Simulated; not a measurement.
**BH₇SeSi₂: single points with varied inputs**

How do the results and run time of BH₇SeSi₂ respond when the settings are drawn wide?

The runs use an electronic-structure code, Gaussian basis; the settings change from run to run.

## (1) The molecule

The structure was relaxed beforehand with PBE0-D4 in a triple-zeta def2 set.

SMILES `B[Se][SiH2][SiH3]`, 11 atoms, charge 0, spin multiplicity 1.

Atoms are counted from 1 here; the program's logs count them from 0.

Bond lengths: B1–Se2 1.908 Å, B1–H5 1.192 Å, B1–H6 1.191 Å, Se2–Si3 2.304 Å, Si3–Si4 2.336 Å, Si3–H7 1.487 Å, Si3–H8 1.486 Å, Si4–H9 1.486 Å, Si4–H10 1.487 Å, Si4–H11 1.488 Å. Angles: Se2–B1–H5 121.1°, Se2–B1–H6 116.5°, H5–B1–H6 122.4°, B1–Se2–Si3 98.0°, Se2–Si3–Si4 109.0°, Se2–Si3–H7 106.3°, Se2–Si3–H8 109.0°, Si4–Si3–H7 111.2°, Si4–Si3–H8 112.3°, H7–Si3–H8 108.8°, Si3–Si4–H9 109.3°, Si3–Si4–H10 108.8°, Si3–Si4–H11 111.1°, H9–Si4–H10 109.2°, H9–Si4–H11 109.2°, H10–Si4–H11 109.2°.

## (2) B97/def2-SVP

Options: multiplicity 3, coordinates scaled by 1.12.

Input file in.yaml:

```yaml
crystal:
  periodic: [false, false, false]
  atoms:
    - {symbol: B, position_ang: [-0.797614, 2.290620, 1.072494]}
    - {symbol: Se, position_ang: [1.214508, 1.606322, 1.290076]}
    - {symbol: Si, position_ang: [0.792288, -0.898569, 0.835781]}
    - {symbol: Si, position_ang: [0.059571, -1.201838, -1.657457]}
    - {symbol: H, position_ang: [-1.787837, 1.441367, 0.787140]}
    - {symbol: H, position_ang: [-1.003875, 3.597905, 1.240770]}
    - {symbol: H, position_ang: [2.233237, -1.676700, 1.138509]}
    - {symbol: H, position_ang: [-0.354921, -1.457087, 1.904099]}
    - {symbol: H, position_ang: [-1.306014, -0.294348, -1.944027]}
    - {symbol: H, position_ang: [1.288031, -0.670063, -2.647419]}
    - {symbol: H, position_ang: [-0.264015, -2.801338, -1.996893]}
basis:
  gaussian: {orbitals: def2-SVP}
magnetization: {spin_polarized: true, initial_magnetization: 2}
hamiltonian: {xc: {name: B97}}
```

Run with:

```console
dft run in.yaml --threads 4 --pin off --events-out ev --progress --plain --max-ram 10444MiB
```

The program printed:

```text
Functional definition: B97
  name "B97"
  cite "Becke, J. Chem. Phys. 107, 8554 (1997) doi:10.1063/1.475007"
  parameter cx = 0.1943
  parameter cx0 = 0.8094
  parameter cx1 = 0.5073
  parameter cx2 = 0.7481
  parameter css0 = 0.1737
  parameter css1 = 2.3487
  parameter css2 = -2.4868
  parameter cos0 = 0.9454
  parameter cos1 = 0.7471
  parameter cos2 = -4.5961
  exchange = spin_sum(e_x_unif_s*poly(b97_u_x, cx0, cx1, cx2)) + cx*exact_x
  correlation = spin_sum(e_c_pw_same_spin*poly(b97_u_same, css0, css1, css2))
      + integral(e_c_pw_opposite_spin*poly(b97_u_opposite, cos0, cos1, cos2))
1156 factors; integrals over basis functions are off by at most 1.2e-3 eV
mean field evaluation 1: about -81867.8286 eV, gradient 2.0e1 eV
mean field evaluation 2: about -81848.9003 eV, gradient 4.4e1 eV
mean field evaluation 4: about -81870.7193 eV, gradient 4.9e0 eV
mean field evaluation 8: about -81870.9893 eV, gradient 6.1e-1 eV
mean field evaluation 16: about -81871.0388 eV, gradient 3.7e-2 eV
mean field evaluation 32: about -81871.0218 eV, gradient 7.7e-6 eV
mean field -81871.03892768 eV, -3008.7051864090 hartree, gradient 1.7e-5 eV, S^2 2.006035; 7 other end points of the search recorded, 0 dependent functions left out
reference -81871.03895825 eV, -3008.7051875322 hartree; 38, 36 occupied and 79, 81 virtual orbitals, 1156 factors
Total energy: -81871.03895825 eV, -3008.7051875322 hartree
```

It took 9.5 s on 4 threads of Intel Xeon 6975P-C, shared host; peak memory 0.55 GiB.

⟨S²⟩ 2.006.

## (3) revPBE0/def2-TZVPD

Set apart from the defaults: D4 dispersion.

Input file in.yaml:

```yaml
crystal:
  periodic: [false, false, false]
  atoms:
    - {symbol: B, position_ang: [-0.712155, 2.045196, 0.957584]}
    - {symbol: Se, position_ang: [1.084382, 1.434216, 1.151854]}
    - {symbol: Si, position_ang: [0.707400, -0.802294, 0.746233]}
    - {symbol: Si, position_ang: [0.053188, -1.073069, -1.479872]}
    - {symbol: H, position_ang: [-1.596283, 1.286935, 0.702803]}
    - {symbol: H, position_ang: [-0.896317, 3.212415, 1.107830]}
    - {symbol: H, position_ang: [1.993962, -1.497054, 1.016526]}
    - {symbol: H, position_ang: [-0.316893, -1.300971, 1.700088]}
    - {symbol: H, position_ang: [-1.166084, -0.262810, -1.735738]}
    - {symbol: H, position_ang: [1.150027, -0.598271, -2.363767]}
    - {symbol: H, position_ang: [-0.235728, -2.501194, -1.782940]}
basis:
  gaussian: {orbitals: def2-TZVPD}
hamiltonian: {xc: {name: revPBE0}, dispersion: d4}
```

Same command.

The program printed:

```text
Functional definition: revPBE0
  name "revPBE0"
  cite "Zhang & Yang, Phys. Rev. Lett. 80, 890 (1998) doi:10.1103/PhysRevLett.80.890"
  cite "Adamo & Barone, J. Chem. Phys. 110, 6158 (1999) doi:10.1063/1.478522"
  cite "Perdew, Burke & Ernzerhof, Phys. Rev. Lett. 77, 3865 (1996) doi:10.1103/PhysRevLett.77.3865"
  parameter a = 0.25
  parameter kappa = 1.245
  parameter beta = 0.06672455060314922
  exchange = (1 - a)*pbe_x(kappa = kappa, mu = beta*pi^2/3) + a*exact_x
  correlation = pbe_c(beta = beta)
1567 factors; their error is unknown
mean field evaluation 1: about -81886.9491 eV, gradient 2.4e1 eV
mean field evaluation 2: about -81886.4242 eV, gradient 2.7e1 eV
mean field evaluation 4: about -81888.7882 eV, gradient 1.2e0 eV
mean field evaluation 8: about -81889.0755 eV, gradient 3.1e-1 eV
mean field evaluation 16: about -81889.0755 eV, gradient 4.0e-5 eV
mean field -81889.07552918 eV, -3009.3680192885 hartree, gradient 4.0e-5 eV, S^2 0.000000; 0 other end points of the search recorded, 0 dependent functions left out
reference -81889.07558952 eV, -3009.3680215060 hartree; 37, 37 occupied and 206, 206 virtual orbitals, 1567 factors
Total energy: -81889.73823991 eV, -3009.3923734584 hartree
```

It took 2.6 s on 4 threads of Intel Xeon 6975P-C, shared host; peak memory 0.61 GiB.

## (4) wB97M-V/def2-mTZVPP

Changes to in.yaml since step 3:

```diff
@@ -15,3 +15,3 @@
 basis:
-  gaussian: {orbitals: def2-TZVPD}
-hamiltonian: {xc: {name: revPBE0}, dispersion: d4}
+  gaussian: {orbitals: def2-mTZVPP}
+hamiltonian: {xc: {name: wB97M-V}}
```

Launched as before.

The program printed:

```text
Functional definition: wB97M-V
  name "wB97M-V"
  cite "Mardirossian & Head-Gordon, J. Chem. Phys. 144, 214110 (2016) doi:10.1063/1.4952647"
  cite "Becke, J. Chem. Phys. 107, 8554 (1997) doi:10.1063/1.475007"
  cite "Vydrov & Van Voorhis, J. Chem. Phys. 133, 244103 (2010) doi:10.1063/1.3521275"
  # Of w^i u^j: cxij and so on, Table III.
  parameter omega = 0.3/bohr
  parameter cx = 0.15
  parameter cx01 = 1.007
  parameter cx10 = 0.259
  parameter css00 = 0.443
  parameter css04 = -1.437
  parameter css10 = -4.535
  parameter css20 = -3.390
  parameter css43 = 4.278
  parameter cos00 = 1.000
  parameter cos10 = 1.358
  parameter cos20 = 2.924
  parameter cos21 = -8.812
  parameter cos60 = -1.390
  parameter cos61 = 9.142
  parameter b = 6.0
  parameter c = 0.01
  gx(w, u) = 1 - cx + cx01*u + cx10*w
  gss(w, u) = css00 + css04*u^4 + css10*w + css20*w^2 + css43*w^4*u^3
  gos(w, u) = cos00 + cos10*w + (cos20 + cos21*u)*w^2 + (cos60 + cos61*u)*w^6
  exchange = spin_sum(e_x_unif_sr(omega)*gx(b97_w, b97_u_x)) + cx*exact_x_sr(omega) + exact_x_lr(omega)
  correlation = spin_sum(e_c_pw_mod_same_spin*gss(b97_w, b97_u_same))
      + integral(e_c_pw_mod_opposite_spin*gos(b97_w_opposite, b97_u_opposite)) + vv10(b, c)
1455 factors; their error is unknown
403 factors; integrals over basis functions are off by at most 6.6e-6 eV
mean field evaluation 1: about -81889.6342 eV, gradient 1.2e1 eV
mean field evaluation 2: about -81890.0918 eV, gradient 4.9e0 eV
mean field evaluation 4: about -81890.1753 eV, gradient 3.4e-1 eV
mean field evaluation 8: about -81890.1805 eV, gradient 4.0e-2 eV
mean field evaluation 16: about -81890.4058 eV, gradient 5.2e-5 eV
mean field -81890.40578386 eV, -3009.4169052463 hartree, gradient 1.5e-5 eV, S^2 0.000000; 0 other end points of the search recorded, 0 dependent functions left out
reference -81890.40584826 eV, -3009.4169076130 hartree; 37, 37 occupied and 107, 107 virtual orbitals, 1455 factors
Total energy: -81890.40584826 eV, -3009.4169076130 hartree
```

It took 4 s on 4 threads of Intel Xeon 6975P-C, shared host.

## (5) r2SCANh/ANO-RCC-VTZP

Set apart from the defaults: charge +1, multiplicity 2, restricted open-shell orbitals, D3(BJ) with three-body dispersion, the search for lower states set to light.

Changes to in.yaml since step 4:

```diff
@@ -15,3 +15,6 @@
 basis:
-  gaussian: {orbitals: def2-mTZVPP}
-hamiltonian: {xc: {name: wB97M-V}}
+  gaussian: {orbitals: ANO-RCC-VTZP}
+total_charge: 1
+magnetization: {spin_polarized: false, initial_magnetization: 1}
+hamiltonian: {xc: {name: r2SCANh}, dispersion: d3bjatm}
+scf: {lower_state_search: light}
```

Same command.

The program printed:

```text
Functional definition: r2SCANh
  name "r2SCANh"
  cite "Bursch, Neugebauer, Ehlert & Grimme, J. Chem. Phys. 156, 134105 (2022) doi:10.1063/5.0086040"
  cite "Furness, Kaplan, Ning, Perdew & Sun, J. Phys. Chem. Lett. 11, 8208 (2020) doi:10.1021/acs.jpclett.0c02405"
  cite "Furness, Kaplan, Ning, Perdew & Sun, J. Phys. Chem. Lett. 11, 9248 (2020) doi:10.1021/acs.jpclett.0c03077"
  parent r2scan
  parameter a = 0.1
  parameter k0 = 0.174
  parameter k1 = 0.065
  parameter a1 = 4.9479
  exchange = (1 - a)*r2scan_x(k0 = k0, k1 = k1, a1 = a1) + a*exact_x
  correlation = r2scan_c
1808 factors; their error is unknown
mean field evaluation 1: about -82686.0069 eV, gradient 2.8e1 eV
mean field evaluation 2: about -82680.9068 eV, gradient 4.4e1 eV
mean field evaluation 4: about -82688.7060 eV, gradient 7.2e0 eV
mean field evaluation 8: about -82688.9908 eV, gradient 2.4e-1 eV
mean field evaluation 16: about -82689.0972 eV, gradient 3.8e-4 eV
mean field evaluation 32: about -82684.7253 eV, gradient 2.9e1 eV
mean field -82689.09716536 eV, -3038.7682721439 hartree, gradient 3.6e-5 eV, S^2 0.750000; 4 other end points of the search recorded, 0 dependent functions left out
reference -82689.09718042 eV, -3038.7682726973 hartree; 37, 36 occupied and 202, 203 virtual orbitals, 1808 factors
Total energy: -82689.19140414 eV, -3038.7717353550 hartree
Relativity: scalar
```

Wall time 19 s (4 threads of Intel Xeon 6975P-C, shared host); peak memory 1.2 GiB.

## (6) SPW92/def2-SVPD

Set apart from the defaults: high accuracy.

Changes to in.yaml since step 5:

```diff
@@ -15,6 +15,5 @@
 basis:
-  gaussian: {orbitals: ANO-RCC-VTZP}
-total_charge: 1
-magnetization: {spin_polarized: false, initial_magnetization: 1}
-hamiltonian: {xc: {name: r2SCANh}, dispersion: d3bjatm}
-scf: {lower_state_search: light}
+  gaussian: {orbitals: def2-SVPD}
+hamiltonian: {xc: {name: SPW92}}
+accuracy: high
+output: {forces: true}
```

The command is unchanged.

The program printed:

```text
Functional definition: SPW92
  name "SPW92"
  cite "Dirac, Proc. Camb. Phil. Soc. 26, 376 (1930) doi:10.1017/S0305004100016108"
  cite "Slater, Phys. Rev. 81, 385 (1951) doi:10.1103/PhysRev.81.385"
  cite "Perdew & Wang, Phys. Rev. B 45, 13244 (1992) doi:10.1103/PhysRevB.45.13244"
  exchange = slater_x
  correlation = pw_c
3200 factors; integrals over basis functions are off by at most 4.8e-9 eV
mean field evaluation 1: about -81712.4559 eV, gradient 3.5e1 eV
mean field evaluation 2: about -81707.6517 eV, gradient 4.9e1 eV
mean field evaluation 4: about -81716.4277 eV, gradient 3.1e0 eV
mean field evaluation 8: about -81716.4541 eV, gradient 7.1e-2 eV
mean field evaluation 16: about -81716.4541 eV, gradient 4.9e-6 eV
mean field -81716.45410370 eV, -3003.0242989091 hartree, gradient 7.9e-8 eV, S^2 0.000000; 0 other end points of the search recorded, 0 dependent functions left out
the calculation of the forces begins
reference -81716.45410966 eV, -3003.0242991280 hartree; 37, 37 occupied and 128, 128 virtual orbitals, 3200 factors
Total energy: -81716.45410966 eV, -3003.0242991280 hartree
Atom 0 at    -0.712155     2.045196     0.957584 Å, force     0.624400    -0.247703     0.051338 eV/Å
Atom 1 at     1.084382     1.434216     1.151854 Å, force    -0.224265     0.141908    -0.026279 eV/Å
Atom 2 at     0.707400    -0.802294     0.746233 Å, force    -0.091862     0.167658    -0.350472 eV/Å
Atom 3 at     0.053188    -1.073069    -1.479872 Å, force     0.107361     0.057175     0.360885 eV/Å
Atom 4 at    -1.596283     1.286935     0.702803 Å, force    -0.351382    -0.383945    -0.121734 eV/Å
Atom 5 at    -0.896317     3.212415     1.107830 Å, force    -0.027200     0.506130     0.077967 eV/Å
Atom 6 at     1.993962    -1.497054     1.016526 Å, force     0.283314    -0.142717     0.057176 eV/Å
Atom 7 at    -0.316893    -1.300971     1.700088 Å, force    -0.236816    -0.087858     0.218598 eV/Å
Atom 8 at    -1.166084    -0.262810    -1.735738 Å, force    -0.260940     0.185309    -0.035590 eV/Å
Atom 9 at     1.150027    -0.598271    -2.363767 Å, force     0.233449     0.103071    -0.180430 eV/Å
Atom 10 at    -0.235728    -2.501194    -1.782940 Å, force    -0.056059    -0.299029    -0.051460 eV/Å
Dipole moment:     0.018827    -0.229632    -0.062868 e Å
```

Wall time 4.6 s (4 threads of Intel Xeon 6975P-C, shared host); peak memory 0.7 GiB.

Largest force 0.674 eV/Å, dipole 1.15 D.

## (7) RPBE/cc-pVDZ

Changes to in.yaml since step 6:

```diff
@@ -15,5 +15,3 @@
 basis:
-  gaussian: {orbitals: def2-SVPD}
-hamiltonian: {xc: {name: SPW92}}
-accuracy: high
-output: {forces: true}
+  gaussian: {orbitals: cc-pVDZ}
+hamiltonian: {xc: {name: RPBE}}
```

Launched as before.

The program printed:

```text
Functional definition: RPBE
  name "RPBE"
  cite "Hammer, Hansen & Nørskov, Phys. Rev. B 59, 7413 (1999) doi:10.1103/PhysRevB.59.7413"
  cite "Perdew, Burke & Ernzerhof, Phys. Rev. Lett. 77, 3865 (1996) doi:10.1103/PhysRevLett.77.3865"
  parameter kappa = 0.804
  parameter beta = 0.06672455060314922
  exchange = rpbe_x(kappa = kappa, mu = beta*pi^2/3)
  correlation = pbe_c(beta = beta)
1420 factors; their error is unknown
mean field evaluation 1: about -81886.2864 eV, gradient 3.1e1 eV
mean field evaluation 2: about -81882.3633 eV, gradient 4.4e1 eV
mean field evaluation 4: about -81889.8951 eV, gradient 1.9e0 eV
mean field evaluation 8: about -81889.9072 eV, gradient 4.3e-2 eV
mean field evaluation 16: about -81889.8718 eV, gradient 1.8e-5 eV
mean field -81889.87183117 eV, -3009.3972828468 hartree, gradient 1.8e-5 eV, S^2 0.000000; 0 other end points of the search recorded, 0 dependent functions left out
reference -81889.87187380 eV, -3009.3972844132 hartree; 37, 37 occupied and 75, 75 virtual orbitals, 1420 factors
Total energy: -81889.87187380 eV, -3009.3972844132 hartree
```

Wall time 0.7 s (4 threads of Intel Xeon 6975P-C, shared host).

## (8) r2SCAN50/pcseg-2

Set apart from the defaults: charge -1, multiplicity 2, D3(BJ) dispersion, high accuracy.

Changes to in.yaml since step 7:

```diff
@@ -15,3 +15,7 @@
 basis:
-  gaussian: {orbitals: cc-pVDZ}
-hamiltonian: {xc: {name: RPBE}}
+  gaussian: {orbitals: pcseg-2}
+total_charge: -1
+magnetization: {spin_polarized: true, initial_magnetization: 1}
+hamiltonian: {xc: {name: r2SCAN50}, dispersion: d3bj}
+accuracy: high
+output: {forces: true}
```

The command is unchanged.

The program printed:

```text
Warning: the engine holds no damping parameters fitted to this dispersion correction and functional, so the run takes those fitted to r2scan50 beside the three-body term, which d3bj leaves out (hamiltonian.dispersion, under Limitations)
Functional definition: r2SCAN50
  name "r2SCAN50"
  cite "Bursch, Neugebauer, Ehlert & Grimme, J. Chem. Phys. 156, 134105 (2022) doi:10.1063/5.0086040"
  cite "Furness, Kaplan, Ning, Perdew & Sun, J. Phys. Chem. Lett. 11, 8208 (2020) doi:10.1021/acs.jpclett.0c02405"
  cite "Furness, Kaplan, Ning, Perdew & Sun, J. Phys. Chem. Lett. 11, 9248 (2020) doi:10.1021/acs.jpclett.0c03077"
  parent r2scan
  parameter a = 0.5
  parameter k0 = 0.174
  parameter k1 = 0.065
  parameter a1 = 4.9479
  exchange = (1 - a)*r2scan_x(k0 = k0, k1 = k1, a1 = a1) + a*exact_x
  correlation = r2scan_c
4272 factors; integrals over basis functions are off by at most 2.5e-8 eV
mean field evaluation 1: about -81891.7963 eV, gradient 1.9e1 eV
mean field evaluation 2: about -81892.0099 eV, gradient 1.8e1 eV
mean field evaluation 4: about -81894.3874 eV, gradient 1.2e0 eV
mean field evaluation 8: about -81894.5933 eV, gradient 1.3e-1 eV
mean field evaluation 16: about -81894.5936 eV, gradient 1.7e-3 eV
mean field evaluation 32: about -81894.5936 eV, gradient 3.4e-7 eV
mean field -81894.59362391 eV, -3009.5708055294 hartree, gradient 5.2e-8 eV, S^2 0.759011; 2 other end points of the search recorded, 0 dependent functions left out
the calculation of the forces begins
reference -81894.59362771 eV, -3009.5708056691 hartree; 38, 37 occupied and 201, 202 virtual orbitals, 4272 factors
Total energy: -81894.71339442 eV, -3009.5752070146 hartree
Atom 0 at    -0.712155     2.045196     0.957584 Å, force    -1.645131     0.579215    -0.182688 eV/Å
Atom 1 at     1.084382     1.434216     1.151854 Å, force     1.397949    -1.596703    -0.017902 eV/Å
Atom 2 at     0.707400    -0.802294     0.746233 Å, force     0.395046     1.496960     0.443022 eV/Å
Atom 3 at     0.053188    -1.073069    -1.479872 Å, force    -0.108692     0.184430     0.308148 eV/Å
Atom 4 at    -1.596283     1.286935     0.702803 Å, force    -0.023947    -0.111892    -0.005906 eV/Å
Atom 5 at    -0.896317     3.212415     1.107830 Å, force     0.054870     0.090826    -0.004421 eV/Å
Atom 6 at     1.993962    -1.497054     1.016526 Å, force    -0.136406    -0.176635    -0.112852 eV/Å
Atom 7 at    -0.316893    -1.300971     1.700088 Å, force     0.024853    -0.163963    -0.184417 eV/Å
Atom 8 at    -1.166084    -0.262810    -1.735738 Å, force     0.183063    -0.224420    -0.091706 eV/Å
Atom 9 at     1.150027    -0.598271    -2.363767 Å, force    -0.142457    -0.151165     0.018523 eV/Å
Atom 10 at    -0.235728    -2.501194    -1.782940 Å, force     0.000851     0.073347    -0.169801 eV/Å
Dipole moment:     0.671119    -1.031260    -0.368149 e Å
```

It took 33 s on 4 threads of Intel Xeon 6975P-C, shared host; peak memory 2.3 GiB.

Largest force 2.122 eV/Å, ⟨S²⟩ 0.759.

## (9) CCSDT/STO-3G

Options: correlated electrons set to all, the search for lower states set to full.

Changes to in.yaml since step 8:

```diff
@@ -15,7 +15,5 @@
 basis:
-  gaussian: {orbitals: pcseg-2}
-total_charge: -1
-magnetization: {spin_polarized: true, initial_magnetization: 1}
-hamiltonian: {xc: {name: r2SCAN50}, dispersion: d3bj}
-accuracy: high
-output: {forces: true}
+  gaussian: {orbitals: STO-3G}
+hamiltonian: {xc: {name: HF}}
+correlation: {method: ccsdt, electrons: all}
+scf: {lower_state_search: full}
```

Launched as before.

The program printed:

```text
Functional definition: HF
  name "HF"
  cite "Fock, Z. Phys. 61, 126 (1930) doi:10.1007/BF01340294"
  parent pbe
  exchange = exact_x
  correlation = 0
822 factors; integrals over basis functions are off by at most 5.2e-8 eV
mean field evaluation 1: about -80904.8971 eV, gradient 1.9e1 eV
mean field evaluation 2: about -80904.9189 eV, gradient 1.9e1 eV
mean field evaluation 4: about -80906.7395 eV, gradient 1.3e0 eV
mean field evaluation 8: about -80906.7481 eV, gradient 1.8e-2 eV
mean field evaluation 16: about -80906.7355 eV, gradient 1.5e-1 eV
mean field -80906.74806770 eV, -2973.2681509245 hartree, gradient 7.7e-7 eV, S^2 0.000000; 0 other end points of the search recorded, 0 dependent functions left out
reference -80906.74806770 eV, -2973.2681509245 hartree; 37, 37 occupied and 11, 11 virtual orbitals, 822 factors
second order -3.90772830 eV of doubles, -0.00000000 eV of singles
cycle   1  -4.80691814 eV  change   -9.0e-1 eV  update   1.0e-1
cycle   2  -5.30585233 eV  change   -5.0e-1 eV  update   4.2e-2
cycle   3  -5.47341480 eV  change   -1.7e-1 eV  update   2.4e-2
cycle   4  -5.48525601 eV  change   -1.2e-2 eV  update   8.4e-3
cycle   5  -5.48530967 eV  change   -5.4e-5 eV  update   2.6e-3
cycle   6  -5.48316914 eV  change    2.1e-3 eV  update   8.4e-4
cycle   7  -5.48252474 eV  change    6.4e-4 eV  update   2.6e-4
cycle   8  -5.48261909 eV  change   -9.4e-5 eV  update   9.5e-5
cycle   9  -5.48267949 eV  change   -6.0e-5 eV  update   2.8e-5
cycle  10  -5.48266998 eV  change    9.5e-6 eV  update   1.0e-5
cycle  11  -5.48266795 eV  change    2.0e-6 eV  update   4.3e-6
Total energy: -80912.23073565 eV, -2973.4696352553 hartree
```

It took 18 s on 4 threads of Intel Xeon 6975P-C, shared host; peak memory 0.86 GiB.

T1 0.009.

## (10) BLYP/STO-3G

Options: finite nuclei.

Changes to in.yaml since step 9:

```diff
@@ -15,5 +15,3 @@
 basis:
-  gaussian: {orbitals: STO-3G}
-hamiltonian: {xc: {name: HF}}
-correlation: {method: ccsdt, electrons: all}
-scf: {lower_state_search: full}
+  gaussian: {orbitals: STO-3G, nuclear_model: gaussian}
+hamiltonian: {xc: {name: BLYP}}
```

Same command.

The program printed:

```text
Functional definition: BLYP
  name "BLYP"
  cite "Becke, Phys. Rev. A 38, 3098 (1988) doi:10.1103/PhysRevA.38.3098"
  cite "Lee, Yang & Parr, Phys. Rev. B 37, 785 (1988) doi:10.1103/PhysRevB.37.785"
  parameter beta = 0.0042
  parameter a = 0.04918
  parameter b = 0.132
  parameter c = 0.2533
  parameter d = 0.349
  exchange = b88_x(beta = beta)
  correlation = lyp_c(a = a, b = b, c = c, d = d)
529 factors; integrals over basis functions are off by at most 4.2e-5 eV
mean field evaluation 1: about -80971.0314 eV, gradient 2.5e1 eV
mean field evaluation 2: about -80970.1892 eV, gradient 2.8e1 eV
mean field evaluation 4: about -80973.3302 eV, gradient 2.0e0 eV
mean field evaluation 8: about -80973.2751 eV, gradient 6.4e-2 eV
mean field -80973.27509199 eV, -2975.7129739733 hartree, gradient 2.8e-5 eV, S^2 0.000000; 0 other end points of the search recorded, 0 dependent functions left out
reference -80973.27537997 eV, -2975.7129845565 hartree; 37, 37 occupied and 11, 11 virtual orbitals, 529 factors
Total energy: -80973.27537997 eV, -2975.7129845565 hartree
```

Wall time 0.4 s (4 threads of Intel Xeon 6975P-C, shared host).

## (11) All runs side by side

```tsv
level	charge	multiplicity	geometry	functions	energy (eV)	time
B97/def2-SVP	0	3	scaled	117	-81871.039	9.5 s
revPBE0/def2-TZVPD	0	1	relaxed	243	-81889.738	2.6 s
wB97M-V/def2-mTZVPP	0	1	relaxed	144	-81890.406	4 s
r2SCANh/ANO-RCC-VTZP	1	2	relaxed	239	-82689.191	19 s
SPW92/def2-SVPD	0	1	relaxed	165	-81716.454	4.6 s
RPBE/cc-pVDZ	0	1	relaxed	112	-81889.872	0.7 s
r2SCAN50/pcseg-2	-1	2	relaxed	239	-81894.713	33 s
CCSDT/STO-3G	0	1	relaxed	48	-80912.231	18 s
BLYP/STO-3G	0	1	relaxed	48	-80973.275	0.4 s
```

## (12) Summary of results

| quantity | value |
| --- | --- |
| runs | 9 |
| quickest | BLYP/STO-3G, 0.4 s |
| slowest | r2SCAN50/pcseg-2, 33 s |
| spread of total energies, same state and geometry | 978.2 eV |

In words: Run time spans a factor of 81, from BLYP/STO-3G to r2SCAN50/pcseg-2. The jobs differ in tasks and options as well as level. At the PBE0-D4/def2-TZVP geometry and in the same state, runs without warnings or point charges leave forces up to 0.67 eV/Å (SPW92/def2-SVPD).
